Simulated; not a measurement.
**TaN: stress in a strained cell**

Aim: deform TaN (equal xx and yy strain of -3 %) and compute stress, forces and field gradients with LAPW, PAW and all-electron datasets made for the crystal.

Program: an electronic-structure code. Level of theory: DFT PBE, scalar-relativistic. These are calculated values, not measurements.

## 1. Starting point

The structure is hexagonal, space group P6_3/mmc (No. 194). The conventional cell has a = 3.048 Å, b = 3.048 Å, c = 4.918 Å, α = 90.00°, β = 90.00°, γ = 120.00°. Ta (site symmetry -3m) is surrounded by 6 N at 2.15 Å and 2 Ta at 2.46 Å. N (site symmetry -6m2) has 6 Ta at 2.15 Å as nearest neighbours.

Coordinates:

```cif
data_structure
_symmetry_space_group_name_H-M 'P 1'
_symmetry_Int_Tables_number 1
_cell_length_a 3.0480
_cell_length_b 3.0480
_cell_length_c 4.9180
_cell_angle_alpha 90.000
_cell_angle_beta 90.000
_cell_angle_gamma 120.000
_cell_volume 39.57
loop_
_atom_site_label
_atom_site_type_symbol
_atom_site_fract_x
_atom_site_fract_y
_atom_site_fract_z
_atom_site_occupancy
Ta1 Ta 0.00000 0.00000 0.00000 1
Ta2 Ta 0.00000 0.00000 0.50000 1
N1 N 0.33333 0.66667 0.25000 1
N2 N 0.66667 0.33333 0.75000 1
```

Atoms are numbered in the order of the input: Ta1, Ta2, N3, N4.

## 2. After the deformation

Space group P6_3/mmc before, P6_3/mmc after.

## 3. Full-potential LAPW

Contents of input.yaml:

```yaml
crystal:
  lattice:
    - [2.9565619192, 0.0, 0.0]
    - [-1.4782809596, 2.5604577299, 0.0]
    - [0.0, 0.0, 4.918]
  atoms:
    - { symbol: Ta, position: [0.0, 0.0, 0.0] }
    - { symbol: Ta, position: [0.0, 0.0, 0.5] }
    - { symbol: "N", position: [0.3333333333, 0.6666666667, 0.25] }
    - { symbol: "N", position: [0.6666666667, 0.3333333333, 0.75] }
kpoints:
  mp_grid: { grid: [9, 9, 5] }
  band_path:
    path:
      - [0.0, 0.0, 0.0]
      - [0.5, 0.0, 0.0]
      - [0.3333333333, 0.3333333333, 0.0]
      - [0.0, 0.0, 0.0]
      - [0.0, 0.0, 0.5]
      - [0.5, 0.0, 0.5]
      - [0.3333333333, 0.3333333333, 0.5]
      - [0.0, 0.0, 0.5]
      - [0.5, 0.0, 0.5]
    npoints: 5
scf:
  occupations: { method: fermi_dirac, width: 0.01 }
hamiltonian:
  xc: pbe
  pseudopotentials: { kind: all_electron, lapw: { basis_error: 0.0005 } }
output:
  forces: true
  stress: true
  eigenvalues: true
```

Run with:

```sh
> dft run input.yaml --threads 1 --pin off --max-ram 4096MiB --backend cpu --events-out ev --progress --plain --runs-dir out
```

The program printed:

```text
LAPW: plane waves up to 10.615 Å⁻¹, error target 5.0e-4 eV per atom; small_component_spin mean_spin; N in spheres of 0.886 Å, 7 of its electrons in bands, Dirac shells []; Ta in spheres of 1.218 Å, 45 of its electrons in bands, Dirac shells []
Engine: dft
Pseudopotentials: kind: all_electron
Pseudopotential: Ta, LAPW, valence charge 45, Koelling and Harmon's equation, gaussian nucleus
Pseudopotential: N, LAPW, valence charge 7, Koelling and Harmon's equation, gaussian nucleus
Functional definition: PBE
  parameter kappa = 0.804
  parameter beta = 0.06672455060314922
  exchange = pbe_x(kappa = kappa, mu = beta*pi^2/3)
  correlation = pbe_c(beta = beta)
Crystal: 4 atoms, lattice volume = 37.230 Å³
Basis set: ecut = 429.28263113589395 eV, 725 PW (Γ), exchange–correlation at level 2
Bands: 63, of which v1, the nominal top of the filled ones, is band 52 counted from 1 (51 counted from 0)
Symmetry: 24 space group operations
Space group: P63/mmc (ITA 194), of the structure as read, at distance tolerance 3.3e-5 Å
k-points: 36 of 405
Non-local potential: Ta, projectors of the file, none
Non-local potential: N, projectors of the file, none
Initial density: superposition of atomic densities (chi_scale 0.1, normalization cell, long waves kept (reshape's long-wave potential 0.00 eV rms))
Initial wavefunctions: plane waves of lowest kinetic energy (no species holds an atomic orbital)
Functional: x = pbe(κ = 0.804, μ = 0.2195149727645171), c = pbe(β = 0.06672455060314922)
iter 1 solved again at ethr=7.41e-3 eV; its pass at ethr=1.00e-1 eV (dr2=7.71e0 eV) is discarded
SCF iter   1: F=—  HF=-852122.162363 eV  |F-HF|=—  |Δ(HF+E_count)|=         —  Δρ=1.38e-1  dr2=7.71e0  ethr=7.41e-3  ⟨swp⟩=2.0  Hψ=14337  notcnv=0
preconditioner: auto → Resta (q_TF=auto, 3.238 Å⁻¹)  ε∞=4.7  [insulator: Δε(μ)=0.053 eV  Ē_g=24.647 eV  σ=0.010 eV  W_gap=0.86  n_scr=22 (ndim 8)  ℏωp=47.1 eV  f_vac=0.000  D(μ)=1.00/eV (n_scr^D=2)  ε∞_Penn≈4.7]
iter 2 solved again at ethr=2.35e-4 eV; its pass at ethr=7.41e-3 eV (dr2=2.44e-1 eV) is discarded
SCF iter   2: F=—  HF=-852119.011390 eV  |F-HF|=—  |Δ(HF+E_count)|=    3.15e0  Δρ=2.80e-2  dr2=2.44e-1  ethr=2.35e-4  ⟨swp⟩=2.0  Hψ=11513  notcnv=0
SCF iter   3: F=—  HF=-852118.879727 eV  |F-HF|=—  |Δ(HF+E_count)|=         —  Δρ=2.72e-2  dr2=3.15e-1  ethr=2.35e-4  ⟨swp⟩=2.4  Hψ=7180  notcnv=0
the basis was enlarged: its passes take 1.8 MiB over the memory plan, 1 of 1 planned eigensolver slots
SCF iter   4: F=—  HF=-852118.875721 eV  |F-HF|=—  |Δ(HF+E_count)|=   4.01e-3  Δρ=9.14e-3  dr2=3.56e-2  ethr=2.35e-4  ⟨swp⟩=2.0  Hψ=6960  notcnv=0
SCF iter   5: F=—  HF=-852118.825836 eV  |F-HF|=—  |Δ(HF+E_count)|=   4.99e-2  Δρ=2.38e-3  dr2=1.06e-3  ethr=3.42e-5  ⟨swp⟩=2.0  Hψ=7164  notcnv=0
SCF iter   6: F=—  HF=-852118.826026 eV  |F-HF|=—  |Δ(HF+E_count)|=   1.90e-4  Δρ=6.31e-4  dr2=1.01e-4  ethr=1.02e-6  ⟨swp⟩=2.8  Hψ=7080  notcnv=0
SCF iter   7: F=—  HF=-852118.826047 eV  |F-HF|=—  |Δ(HF+E_count)|=   2.11e-5  Δρ=2.33e-4  dr2=1.63e-5  ethr=9.73e-8  ⟨swp⟩=2.6  Hψ=6809  notcnv=0
SCF iter   8: F=—  HF=-852118.826054 eV  |F-HF|=—  |Δ(HF+E_count)|=   7.48e-6  Δρ=5.11e-5  dr2=7.64e-7  ethr=1.57e-8  ⟨swp⟩=3.0  Hψ=6959  notcnv=0
SCF iter   9: F=-852118.826054 eV  HF=-852118.826054 eV  |F-HF|=8.91e-8  |Δ(HF+E_count)|=   1.75e-8  Δρ=1.43e-5  dr2=9.65e-8  ethr=7.35e-10  ⟨swp⟩=3.0  Hψ=7096  notcnv=0
SCF 1 converged in 9 iterations: F = -852118.826054 eV  dr2 = 9.65e-8
NSCF: frozen V_eff on 41 k-points
SCF converged after 9 iterations
Free energy (F): -852118.826054 eV
Harris-Foulkes:  -852118.826054 eV  (|F-HF|=8.91e-8)
Internal energy: -852118.825350 eV  (E = F + TS)
E sigma→0 (E₀):  -852118.825702 eV
Entropy (-TS):   -0.000704 eV (-0.176 meV/atom)
Fermi energy:    30.377840 eV
--- Per-component energies (eV) ---
  E_band       = -11011.819469
  E_kinetic    = 950905.013800
  E_xc         = -17636.332695
  E_electrostatic = -1785387.506455  (all electrons and nuclei)
  E_smearing   = -0.000704  (= −TS)
  E_closure    = 0.000000  (closes the sum)
  E_atoms      = -852082.224143  (free atoms, spherical and without spin; not in F)
  Σ components = -852118.826054   (vs F -852118.826054, Δ=0.00e0)
  Basis errors (estimates in eV, not in F): energy 1.7e-4 per atom: plane waves 1.5e-4 (8.5e-5 summed), levels above the bands 0.0e0, relativity 3.3e-8, radial functions 2.3e-5, core shells 1.6e-11; eigenvalues (radial functions only) 1.7e-6; not estimated: angular momenta, meshes, grids; target (lapw.basis_error) 5.0e-4; muffin-tin radii N 0.886 Å, Ta 1.218 Å
--- Forces (eV/Å), atoms counted from 1 ---
  atom   1  Ta     0.00000000     0.00000000    -0.00000000
  atom   2  Ta     0.00000000     0.00000000     0.00000000
  atom   3  N     -0.00000000     0.00000000     0.00000000
  atom   4  N      0.00000000    -0.00000000    -0.00000000
  max |Σ_I F_I| component: 3.70e-17 eV/Å
--- Stress (GPa, compression-positive) ---
       58.440781      -0.000000      -0.000000
        0.000000      58.440781       0.000000
       -0.000000       0.000000     156.819842
  P = ⅓ Tr σ = 91.2338 GPa (912.338 kbar)
--- Band table (eV; the first three rows and the last of 36) ---
  k-point 0: bands = ["-504.7913", "-504.7913", "-365.3222", "-365.3222", "-365.3222", "-365.3222", "-365.2812", "-365.2812", "-347.6685", "-347.6685", "-186.8851", "-186.8851", "-186.8851", "-186.8851", "-186.8554", "-186.8554", "-186.8553", "-186.8553", "-186.8272", "-186.8269", "-38.3560", "-38.0457", "-6.7907", "-4.7037", "-4.7037", "-4.3216", "-4.3216", "-3.6586", "9.9957", "10.1308", "10.1347", "10.1347", "10.1566", "10.1815", "10.1815", "10.2159", "10.2159", "10.2323", "10.2349", "10.3067", "10.3067", "10.3186", "11.0452", "14.8780", "19.8703", "22.3693", "22.3693", "24.9442", "26.6547", "26.7812", "26.7812", "28.7841", "28.7841", "29.7374", "29.7374", "33.9106", "35.0940", "35.6957", "35.6957", "37.0419", "38.3979", "38.3979", "44.2742"]
  k-point 1: bands = ["-504.7913", "-504.7913", "-365.3222", "-365.3222", "-365.3222", "-365.3222", "-365.2812", "-365.2812", "-347.6685", "-347.6685", "-186.8851", "-186.8851", "-186.8851", "-186.8851", "-186.8554", "-186.8554", "-186.8554", "-186.8554", "-186.8272", "-186.8270", "-38.3271", "-38.0761", "-6.5335", "-4.6683", "-4.6683", "-4.3592", "-4.3592", "-4.0131", "10.0120", "10.1187", "10.1431", "10.1431", "10.1630", "10.1911", "10.1911", "10.2086", "10.2086", "10.2325", "10.2347", "10.2922", "10.2924", "10.2924", "11.3704", "14.3591", "20.5247", "22.6329", "22.6329", "24.7405", "25.9108", "25.9108", "27.0310", "29.1168", "29.1168", "30.5933", "30.5933", "34.5079", "34.5440", "34.9433", "34.9433", "36.4725", "37.7413", "37.7413", "43.0182"]
  k-point 2: bands = ["-504.7913", "-504.7913", "-365.3222", "-365.3222", "-365.3222", "-365.3222", "-365.2812", "-365.2812", "-347.6685", "-347.6685", "-186.8851", "-186.8851", "-186.8851", "-186.8851", "-186.8554", "-186.8554", "-186.8554", "-186.8554", "-186.8271", "-186.8270", "-38.2508", "-38.1549", "-5.8269", "-4.8722", "-4.5746", "-4.5746", "-4.4565", "-4.4565", "10.0522", "10.0923", "10.1642", "10.1642", "10.1860", "10.1891", "10.1891", "10.2187", "10.2187", "10.2332", "10.2340", "10.2342", "10.2574", "10.2574", "12.2032", "13.2917", "21.9659", "23.3887", "23.3887", "23.5600", "24.5423", "24.5423", "28.9720", "30.0365", "30.0365", "31.0497", "31.0497", "31.9525", "34.6679", "34.6679", "35.7109", "36.1694", "36.1694", "36.3323", "41.3382"]
  k-point 35: bands = ["-504.7913", "-504.7913", "-365.3222", "-365.3222", "-365.3222", "-365.3222", "-365.2812", "-365.2812", "-347.6685", "-347.6685", "-186.8851", "-186.8851", "-186.8851", "-186.8851", "-186.8554", "-186.8554", "-186.8554", "-186.8554", "-186.8271", "-186.8270", "-38.1627", "-38.0694", "-5.5133", "-5.3671", "-5.3671", "-5.1894", "-5.1894", "-4.6203", "10.1181", "10.1181", "10.1615", "10.1651", "10.1868", "10.1970", "10.1970", "10.2002", "10.2002", "10.2027", "10.2254", "10.2357", "10.2357", "10.2672", "13.6409", "13.6409", "21.6511", "21.6511", "23.3543", "23.3543", "23.4419", "24.8772", "30.0190", "30.0190", "30.9765", "33.1376", "33.1376", "33.2955", "36.1567", "36.1567", "39.5804", "39.5804", "41.2871", "42.3481", "43.0706"]
```

Run time: 42 s. Hardware: 1 thread of Intel Xeon Platinum 8488C (Sapphire Rapids), shared host; peak memory 0.6 GiB.

In short: pressure 91.23 GPa; no gap.

## 4. Frozen-core PAW

Contents of input.yaml:

```yaml
crystal:
  lattice:
    - [2.9565619192, 0.0, 0.0]
    - [-1.4782809596, 2.5604577299, 0.0]
    - [0.0, 0.0, 4.918]
  atoms:
    - { symbol: Ta, position: [0.0, 0.0, 0.0] }
    - { symbol: Ta, position: [0.0, 0.0, 0.5] }
    - { symbol: "N", position: [0.3333333333, 0.6666666667, 0.25] }
    - { symbol: "N", position: [0.6666666667, 0.3333333333, 0.75] }
kpoints:
  mp_grid: { grid: [9, 9, 5] }
scf:
  occupations: { method: fermi_dirac, width: 0.01 }
hamiltonian:
  xc: pbe
  pseudopotentials: { kind: paw }
output:
  forces: true
  stress: true
  eigenvalues: true
  efg: { contact_densities: true }
```

Run with:

```sh
> dft run input.yaml --threads 1 --pin off --max-ram 4096MiB --backend cpu --events-out ev --progress --plain --runs-dir out
```

The program printed:

```text
Ta: output.efg is read without spin–orbit coupling, which moves field gradients at and beside such atoms by some per cent and up to a factor of two; PAW files take it under magnetization.noncollinear and magnetization.spin_orbit
[... 1 set-up line as earlier in the session ...]
Pseudopotentials: kind: paw
Pseudopotential: Ta, paw, valence charge 13, recommended cutoff 420 eV (normal)
Pseudopotential: N, paw, valence charge 5, recommended cutoff 420 eV (normal)
[... 5 set-up lines as earlier in the session ...]
Crystal: 4 atoms, lattice volume = 37.230 Å³
Basis set: ecut = 420 eV, 701 PW (Γ), exchange–correlation on 40×40×72 points (8 copies of the dense FFT grid, shifted against one another)
Bands: 22, of which v1, the nominal top of the filled ones, is band 18 counted from 1 (17 counted from 0)
[... 2 set-up lines as earlier in the session ...]
k-points: 36 of 405
Non-local potential: Ta, projectors of the file, l = 0: 3, l = 1: 2, l = 2: 2, l = 3: 1
Non-local potential: N, projectors of the file, l = 0: 2, l = 1: 2, l = 2: 1
PAW form: soft (Blöchl's): semilocal exchange-correlation on the pseudo side does not see the compensation charge
PAW one-centre angular grid: Ta, 590 points (default); XC on 64 Gauss nodes
PAW one-centre angular grid: N, 110 points (default); XC on 64 Gauss nodes
Initial density: superposition of atomic densities (neutral atoms: chi_scale 0, normalization atom), corrected by the library's trained network
Initial wavefunctions: pseudopotential atomic-orbital guess
[... 1 set-up line as earlier in the session ...]
SCF iter   1: F=—  HF=-20632.865380 eV  |F-HF|=—  |Δ(HF+E_count)|=         —  Δρ=1.44e-2  dr2=3.10e-2  ethr=1.77e-3  ⟨swp⟩=6.0  Hψ=3799  notcnv=0
preconditioner: auto → none  [insulator: Δε(μ)=0.085 eV  Ē_g=10.491 eV  σ=0.010 eV  W_gap=0.81  n_scr=10 (ndim 8)  ℏωp=27.2 eV  f_vac=0.000  D(μ)=2.04/eV (n_scr^D=22)  ε∞_Penn≈7.7]
SCF iter   2: F=—  HF=-20632.860045 eV  |F-HF|=—  |Δ(HF+E_count)|=   5.34e-3  Δρ=6.74e-3  dr2=5.90e-3  ethr=8.60e-5  ⟨swp⟩=1.9  Hψ=1199  notcnv=0  defer=4
SCF iter   3: F=—  HF=-20632.859464 eV  |F-HF|=—  |Δ(HF+E_count)|=   5.81e-4  Δρ=5.18e-4  dr2=3.59e-5  ethr=1.64e-5  ⟨swp⟩=2.0  Hψ=921  notcnv=0  defer=5
SCF iter   4: F=—  HF=-20632.859513 eV  |F-HF|=—  |Δ(HF+E_count)|=   4.87e-5  Δρ=7.81e-5  dr2=8.54e-7  ethr=9.97e-8  ⟨swp⟩=2.0  Hψ=1362  notcnv=0  defer=5
iter 5 did not close the SCF: its close was put off for the readings that it lacked (scf_convergence_deferred on its scf_iter line)
SCF iter   5: F=-20632.859513 eV  HF=-20632.859513 eV  |F-HF|=8.93e-9  |Δ(HF+E_count)|=   2.43e-8  Δρ=1.14e-5  dr2=2.93e-8  ethr=2.37e-9  ⟨swp⟩=2.4  Hψ=1414  notcnv=0  defer=5
SCF iter   6: F=-20632.859513 eV  HF=-20632.859513 eV  |F-HF|=9.06e-10  |Δ(HF+E_count)|=  8.40e-10  Δρ=2.69e-6  dr2=1.63e-9  ethr=8.15e-11  ⟨swp⟩=2.6  Hψ=2791  notcnv=0
SCF 1 converged in 6 iterations: F = -20632.859513 eV  dr2 = 1.63e-9
SCF converged after 6 iterations
Free energy (F): -20632.859513 eV
Harris-Foulkes:  -20632.859513 eV  (|F-HF|=9.06e-10)
Internal energy: -20632.858803 eV  (E = F + TS)
E sigma→0 (E₀):  -20632.859158 eV
Entropy (-TS):   -0.000709 eV (-0.177 meV/atom)
Fermi energy:    24.356652 eV
--- Per-component energies (eV) ---
  E_band       = 17.354375
  E_kinetic    = 1032.039515
  E_local      = -1055.597734  (includes V_loc(G=0)·N_el)
  E_nonlocal   = 127.397269
  E_hartree    = 380.441892
  E_xc         = -568.194301
  E_vxc        = -575.741131  (∫ρ·V_xc dr)
  E_paw        = -17053.908847  (= ΣΔE_a)
  E_vpaw       = -271.627664  (= ΣTr[D̂ρ^β])
  E_aug_tail   = 0.000635  (compensation charges beyond the density's cutoff)
  E_ewald      = -3495.037232
  E_smearing   = -0.000709  (= −TS)
  E_closure    = 0.000000  (closes the sum)
  Σ components = -20632.859513   (vs F -20632.859513, Δ=0.00e0)
--- Forces (eV/Å), atoms counted from 1 ---
  atom   1  Ta     0.00000000    -0.00000000    -0.00000000
  atom   2  Ta     0.00000000    -0.00000000     0.00000000
  atom   3  N     -0.00000000     0.00000000     0.00000000
  atom   4  N      0.00000000    -0.00000000    -0.00000000
  max |Σ_I F_I| component: 3.70e-17 eV/Å
--- Stress (GPa, compression-positive) ---
       59.156654       0.000000      -0.000000
       -0.000000      59.156654       0.000000
       -0.000000       0.000000     157.999226
  P = ⅓ Tr σ = 92.1042 GPa (921.042 kbar)
--- PAW observables at the nuclei: V_zz in 10²¹ V/m², potentials from the cell's mean, atoms counted from 1 ---
  atom   1  Ta V_zz =   -20.736180   η = 0.0000   by run symmetry: allowed
            electrostatic potential = -14506.812834 V   contact ρ = 8154464.065661 e/Å³
  atom   2  Ta V_zz =   -20.736180   η = 0.0000   by run symmetry: allowed
            electrostatic potential = -14506.812834 V   contact ρ = 8154464.065661 e/Å³
  atom   3  N  V_zz =    +0.344125   η = 0.0000   by run symmetry: allowed
            electrostatic potential = -534.175163 V   contact ρ = 1413.771822 e/Å³
  atom   4  N  V_zz =    +0.344125   η = 0.0000   by run symmetry: allowed
            electrostatic potential = -534.175163 V   contact ρ = 1413.771822 e/Å³
--- Band table (eV; the first three rows and the last of 36) ---
  k-point 0: bands = ["-44.2841", "-43.9715", "-12.7530", "-10.6566", "-10.6566", "-10.2754", "-10.2754", "-9.5928", "5.0208", "8.7292", "13.8447", "16.3369", "16.3369", "18.9162", "20.6038", "20.7281", "20.7281", "22.7674", "22.7674", "23.7258", "23.7258", "27.8802"]
  k-point 1: bands = ["-44.2548", "-44.0019", "-12.4962", "-10.6217", "-10.6217", "-10.3134", "-10.3134", "-9.9545", "5.3338", "8.2290", "14.4892", "16.5977", "16.5977", "18.7054", "19.8618", "19.8618", "20.9861", "23.0998", "23.0998", "24.5778", "24.5778", "28.4783"]
  k-point 2: bands = ["-44.1775", "-44.0809", "-11.7883", "-10.8262", "-10.5288", "-10.5288", "-10.4111", "-10.4111", "6.1402", "7.1952", "15.9220", "17.3480", "17.3480", "17.5170", "18.4972", "18.4972", "22.9393", "24.0195", "24.0195", "25.0331", "25.0331", "25.9324"]
  k-point 35: bands = ["-44.0883", "-43.9944", "-11.4692", "-11.3281", "-11.3281", "-11.1485", "-11.1485", "-10.5727", "7.5262", "7.5262", "15.6043", "15.6043", "17.3200", "17.3200", "17.4101", "18.8469", "23.9965", "23.9965", "24.9565", "27.1208", "27.1208", "27.2853"]
```

Run time: 7.5 s. Hardware: 1 thread of Intel Xeon Platinum 8488C (Sapphire Rapids), shared host; peak memory 0.42 GiB.

In short: pressure 92.10 GPa; no gap; Vzz Ta1 -20.74 (η = 0.00), N3 0.34 (η = 0.00) (10²¹ V/m²).

(Continued in part 2 of 2.)
